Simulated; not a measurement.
# CH₆B₂O: single points with varied inputs, part 2 of 2

Gaussian basis; the settings change from run to run. Earlier steps stand in the parts before.

### Step 6. wB97X-V/cc-pVDZ

Set apart from the defaults: charge +1, multiplicity 2, coordinates scaled by 1.25.

in.yaml

```yaml
crystal:
  periodic: [false, false, false]
  atoms:
    - {symbol: B, position_ang: [-1.446730, 1.033559, -0.777631]}
    - {symbol: B, position_ang: [0.361753, 0.057380, -0.338809]}
    - {symbol: C, position_ang: [0.471641, -1.043318, 1.290302]}
    - {symbol: O, position_ang: [1.790747, 0.147285, -1.272333]}
    - {symbol: H, position_ang: [-2.513052, 0.390103, -1.615202]}
    - {symbol: H, position_ang: [-1.800454, 2.373652, -0.202698]}
    - {symbol: H, position_ang: [-0.683120, -1.713744, 1.582380]}
    - {symbol: H, position_ang: [1.500501, -1.940595, 1.219624]}
    - {symbol: H, position_ang: [0.715814, -0.218074, 2.358402]}
    - {symbol: H, position_ang: [1.706650, 0.849752, -2.240409]}
basis:
  gaussian: {orbitals: cc-pVDZ}
total_charge: 1
magnetization: {spin_polarized: true, initial_magnetization: 1}
hamiltonian: {xc: {name: wB97X-V}}
output: {forces: true}
```

Started as:

```bash
> dft run in.yaml --threads 2 --pin off --events-out ev --progress --plain --max-ram 4352MiB
```

The program printed, shortened:

```text
Functional definition: wB97X-V
  name "wB97X-V"
  cite "Mardirossian & Head-Gordon, Phys. Chem. Chem. Phys. 16, 9904 (2014) doi:10.1039/C3CP54374A"
  cite "Becke, J. Chem. Phys. 107, 8554 (1997) doi:10.1063/1.475007"
  cite "Vydrov & Van Voorhis, J. Chem. Phys. 133, 244103 (2010) doi:10.1063/1.3521275"
[...]
      + integral(e_c_pw_opposite_spin*poly(b97_u_opposite, cos0, cos1)) + vv10(b, c)
790 factors; integrals over basis functions are off by at most 1.2e-3 eV
276 factors; integrals over basis functions are off by at most 1.6e-5 eV
[...]
mean field -4516.03090292 eV, -165.9610746066 hartree, gradient 6.6e-5 eV, S^2 0.763276; 2 other end points of the search recorded, 0 dependent functions left out
[...]
reference -4516.03090109 eV, -165.9610745392 hartree; 15, 14 occupied and 71, 72 virtual orbitals, 790 factors
Total energy: -4516.03090109 eV, -165.9610745392 hartree
Atom 0 at    -1.446730     1.033559    -0.777631 Å, force    -3.044140     1.227849    -0.208638 eV/Å
Atom 1 at     0.361753     0.057380    -0.338809 Å, force     5.268673    -0.674915    -1.900765 eV/Å
Atom 2 at     0.471641    -1.043318     1.290302 Å, force    -0.346488    -1.064344     2.823358 eV/Å
Atom 3 at     1.790747     0.147285    -1.272333 Å, force    -6.386979     2.757251    -0.396655 eV/Å
Atom 4 at    -2.513052     0.390103    -1.615202 Å, force     3.119429     1.104010     1.966522 eV/Å
Atom 5 at    -1.800454     2.373652    -0.202698 Å, force     1.532862    -3.328473    -1.189706 eV/Å
Atom 6 at    -0.683120    -1.713744     1.582380 Å, force     3.788053     2.378584    -1.306241 eV/Å
Atom 7 at     1.500501    -1.940595     1.219624 Å, force    -3.275138     3.130411    -0.429967 eV/Å
Atom 8 at     0.715814    -0.218074     2.358402 Å, force    -0.831481    -2.380910    -3.814825 eV/Å
Atom 9 at     1.706650     0.849752    -2.240409 Å, force     0.175210    -3.149464     4.456917 eV/Å
Dipole moment:    -0.716216     0.308944    -0.027886 e Å
```

Run time: 12 s. Hardware: 2 threads of Arm Neoverse V1, shared host.

Largest force 6.968 eV/Å, ⟨S²⟩ 0.763.

### Step 7. r2SCAN/def2-TZVP

in.yaml

```yaml
crystal:
  periodic: [false, false, false]
  atoms:
    - {symbol: B, position_ang: [-1.157384, 0.826847, -0.622105]}
    - {symbol: B, position_ang: [0.289403, 0.045904, -0.271047]}
    - {symbol: C, position_ang: [0.377312, -0.834654, 1.032241]}
    - {symbol: O, position_ang: [1.432597, 0.117828, -1.017867]}
    - {symbol: H, position_ang: [-2.010441, 0.312082, -1.292162]}
    - {symbol: H, position_ang: [-1.440363, 1.898922, -0.162158]}
    - {symbol: H, position_ang: [-0.546496, -1.370995, 1.265904]}
    - {symbol: H, position_ang: [1.200401, -1.552476, 0.975699]}
    - {symbol: H, position_ang: [0.572651, -0.174460, 1.886722]}
    - {symbol: H, position_ang: [1.365320, 0.679802, -1.792327]}
basis:
  gaussian: {orbitals: def2-TZVP}
hamiltonian: {xc: {name: r2SCAN}}
output: {forces: true}
```

Same command.

The program printed, shortened:

```text
Functional definition: r2SCAN
  name "r2SCAN"
  cite "Furness, Kaplan, Ning, Perdew & Sun, J. Phys. Chem. Lett. 11, 8208 (2020) doi:10.1021/acs.jpclett.0c02405"
  cite "Furness, Kaplan, Ning, Perdew & Sun, J. Phys. Chem. Lett. 11, 9248 (2020) doi:10.1021/acs.jpclett.0c03077"
  parent r2scan
[...]
933 factors; their error is unknown
[...]
mean field -4533.78435008 eV, -166.6135017560 hartree, gradient 2.5e-5 eV, S^2 0.000000; 0 other end points of the search recorded, 0 dependent functions left out
[...]
reference -4533.78436362 eV, -166.6135022534 hartree; 15, 15 occupied and 145, 145 virtual orbitals, 933 factors
Total energy: -4533.78436362 eV, -166.6135022534 hartree
Atom 0 at    -1.157384     0.826847    -0.622105 Å, force     0.071047    -0.039939     0.021193 eV/Å
Atom 1 at     0.289403     0.045904    -0.271047 Å, force    -0.268168     0.067270     0.054206 eV/Å
Atom 2 at     0.377312    -0.834654     1.032241 Å, force    -0.011851    -0.010168     0.011830 eV/Å
Atom 3 at     1.432597     0.117828    -1.017867 Å, force     0.227879    -0.102865     0.018703 eV/Å
Atom 4 at    -2.010441     0.312082    -1.292162 Å, force    -0.003087     0.012973     0.008616 eV/Å
Atom 5 at    -1.440363     1.898922    -0.162158 Å, force    -0.012696    -0.009385    -0.006199 eV/Å
Atom 6 at    -0.546496    -1.370995     1.265904 Å, force     0.005701    -0.000856     0.016725 eV/Å
Atom 7 at     1.200401    -1.552476     0.975699 Å, force     0.011403    -0.006512    -0.000549 eV/Å
Atom 8 at     0.572651    -0.174460     1.886722 Å, force    -0.003754    -0.006669     0.003871 eV/Å
Atom 9 at     1.365320     0.679802    -1.792327 Å, force    -0.016475     0.096153    -0.128395 eV/Å
Dipole moment:    -0.027444     0.126416    -0.141884 e Å
```

Wall time 3.6 s (2 threads of Arm Neoverse V1, shared host).

Largest force 0.282 eV/Å, dipole 0.92 D.

### Step 8. PBE0-DH/def2-SVPD

Options: unrestricted orbitals, relativity set to none.

in.yaml: that of step 7 with these lines changed.

```diff
@@ -14,4 +14,4 @@
 basis:
-  gaussian: {orbitals: def2-TZVP}
-hamiltonian: {xc: {name: r2SCAN}}
-output: {forces: true}
+  gaussian: {orbitals: def2-SVPD}
+magnetization: {spin_polarized: true, initial_magnetization: 0}
+hamiltonian: {xc: {name: PBE0-DH}, pseudopotentials: {relativity: none}}
```

The command is unchanged.

The program printed, shortened:

```text
Functional definition: PBE0-DH
  name "PBE0-DH"
  cite "Brémond & Adamo, J. Chem. Phys. 135, 024106 (2011) doi:10.1063/1.3604569"
  cite "Perdew, Burke & Ernzerhof, Phys. Rev. Lett. 77, 3865 (1996) doi:10.1103/PhysRevLett.77.3865"
[...]
1295 factors; integrals over basis functions are off by at most 9.5e-4 eV
[...]
mean field -4523.77245786 eV, -166.2455715033 hartree, gradient 6.2e-6 eV, S^2 0.000000; 0 other end points of the search recorded, 0 dependent functions left out
4 core orbitals not correlated: weight in the atoms' cores, before any rotation towards them, 1.000 or more for the frozen orbitals, at most 0.000 for the correlated occupied ones
reference -4523.77248156 eV, -166.2455723741 hartree; 11, 11 occupied and 116, 116 virtual orbitals, 1295 factors
second order -17.40351027 eV of doubles, -0.00000000 eV of singles
Total energy: -4525.94792034 eV, -166.3255182748 hartree
```

Run time: 4.5 s. Hardware: 2 threads of Arm Neoverse V1, shared host.

⟨S²⟩ 0.000.

### Step 9. LC-wPBE/6-31G

Set apart from the defaults: charge +1, multiplicity 2, atoms shaken by 0.03 Å.

in.yaml

```yaml
crystal:
  periodic: [false, false, false]
  atoms:
    - {symbol: B, position_ang: [-1.219811, 0.835641, -0.640634]}
    - {symbol: B, position_ang: [0.327828, 0.098080, -0.301873]}
    - {symbol: C, position_ang: [0.429141, -0.843025, 0.990505]}
    - {symbol: O, position_ang: [1.428695, 0.089362, -0.991719]}
    - {symbol: H, position_ang: [-2.012409, 0.347510, -1.236736]}
    - {symbol: H, position_ang: [-1.430920, 1.904192, -0.179358]}
    - {symbol: H, position_ang: [-0.463463, -1.351050, 1.281597]}
    - {symbol: H, position_ang: [1.193257, -1.530681, 0.977346]}
    - {symbol: H, position_ang: [0.553010, -0.127408, 1.871622]}
    - {symbol: H, position_ang: [1.382644, 0.659295, -1.809805]}
basis:
  gaussian: {orbitals: 6-31G}
total_charge: 1
magnetization: {spin_polarized: true, initial_magnetization: 1}
hamiltonian: {xc: {name: LC-wPBE}}
```

Launched as before.

The program printed, shortened:

```text
Functional definition: LC-wPBE
  name "LC-wPBE"
  cite "Vydrov & Scuseria, J. Chem. Phys. 125, 234109 (2006) doi:10.1063/1.2409292"
  cite "Heyd & Scuseria, J. Chem. Phys. 120, 7274 (2004) doi:10.1063/1.1668634"
  cite "Ernzerhof & Perdew, J. Chem. Phys. 109, 3313 (1998) doi:10.1063/1.476928"
  cite "Perdew, Burke & Ernzerhof, Phys. Rev. Lett. 77, 3865 (1996) doi:10.1103/PhysRevLett.77.3865"
  parent pbe
[...]
646 factors; integrals over basis functions are off by at most 2.2e-4 eV
295 factors; integrals over basis functions are off by at most 1.5e-5 eV
[...]
mean field -4519.88262362 eV, -166.1026227316 hartree, gradient 6.0e-5 eV, S^2 0.756582; 0 other end points of the search recorded, 0 dependent functions left out
reference -4519.88262363 eV, -166.1026227318 hartree; 15, 14 occupied and 33, 34 virtual orbitals, 646 factors
Total energy: -4519.88262363 eV, -166.1026227318 hartree
```

It took 1.4 s on 2 threads of Arm Neoverse V1, shared host.

⟨S²⟩ 0.757.

### Step 10. B3LYP5/def2-TZVPD

Options: high accuracy.

in.yaml

```yaml
crystal:
  periodic: [false, false, false]
  atoms:
    - {symbol: B, position_ang: [-1.157384, 0.826847, -0.622105]}
    - {symbol: B, position_ang: [0.289403, 0.045904, -0.271047]}
    - {symbol: C, position_ang: [0.377312, -0.834654, 1.032241]}
    - {symbol: O, position_ang: [1.432597, 0.117828, -1.017867]}
    - {symbol: H, position_ang: [-2.010441, 0.312082, -1.292162]}
    - {symbol: H, position_ang: [-1.440363, 1.898922, -0.162158]}
    - {symbol: H, position_ang: [-0.546496, -1.370995, 1.265904]}
    - {symbol: H, position_ang: [1.200401, -1.552476, 0.975699]}
    - {symbol: H, position_ang: [0.572651, -0.174460, 1.886722]}
    - {symbol: H, position_ang: [1.365320, 0.679802, -1.792327]}
basis:
  gaussian: {orbitals: def2-TZVPD}
hamiltonian: {xc: {name: B3LYP5}}
accuracy: high
```

The command is unchanged.

The program printed, shortened:

```text
Functional definition: B3LYP5
  name "B3LYP5"
  cite "Stephens, Devlin, Chabalowski & Frisch, J. Phys. Chem. 98, 11623 (1994) doi:10.1021/j100096a001"
  cite "Becke, Phys. Rev. A 38, 3098 (1988) doi:10.1103/PhysRevA.38.3098"
  cite "Lee, Yang & Parr, Phys. Rev. B 37, 785 (1988) doi:10.1103/PhysRevB.37.785"
  cite "Vosko, Wilk & Nusair, Can. J. Phys. 58, 1200 (1980) doi:10.1139/p80-159"
[...]
3392 factors; integrals over basis functions are off by at most 3.6e-9 eV
[...]
mean field -4534.11538992 eV, -166.6256672457 hartree, gradient 4.0e-8 eV, S^2 0.000000; 0 other end points of the search recorded, 0 dependent functions left out
reference -4534.11543748 eV, -166.6256689935 hartree; 15, 15 occupied and 190, 190 virtual orbitals, 3392 factors
Total energy: -4534.11543748 eV, -166.6256689935 hartree
```

Run time: 16 s. Hardware: 2 threads of Arm Neoverse V1, shared host; peak memory 1.1 GiB.

### Step 11. All runs side by side

```
             level  charge  multiplicity              geometry  functions  energy (eV)   time
B3LYP5/aug-cc-pVDZ       0             1               relaxed        146    -4534.781  2.6 s
   LC-wPBE/pcseg-2       1             2  scaled, point charge        204    -4520.611   28 s
revPBE0/def2-mTZVP       0             3                shaken         99    -4530.273  3.6 s
 PBE0/ANO-RCC-VTZP      -1             2               relaxed        204    -4533.572   11 s
   wB97X-V/cc-pVDZ       1             2                scaled         86    -4516.031   12 s
  r2SCAN/def2-TZVP       0             1               relaxed        160    -4533.784  3.6 s
 PBE0-DH/def2-SVPD       0             1               relaxed        131    -4525.948  4.5 s
     LC-wPBE/6-31G       1             2                shaken         48    -4519.883  1.4 s
 B3LYP5/def2-TZVPD       0             1               relaxed        205    -4534.115   16 s
```

### Step 12. Results

This closing draws on all 2 parts.

| quantity | value |
| --- | --- |
| runs | 9 |
| quickest | LC-wPBE/6-31G, 1.4 s |
| slowest | LC-wPBE/pcseg-2, 28 s |
| spread of total energies, same state and geometry | 8.8 eV |

What this shows: LC-wPBE/pcseg-2 took 19 times as long as LC-wPBE/6-31G. The jobs differ in tasks and options as well as level. Total energies at one charge and spin differ by 9 eV between levels, so only differences within one level mean anything. At the PBE0-D4/def2-TZVP geometry and in the same state, runs without warnings or point charges leave forces up to 0.28 eV/Å (r2SCAN/def2-TZVP).
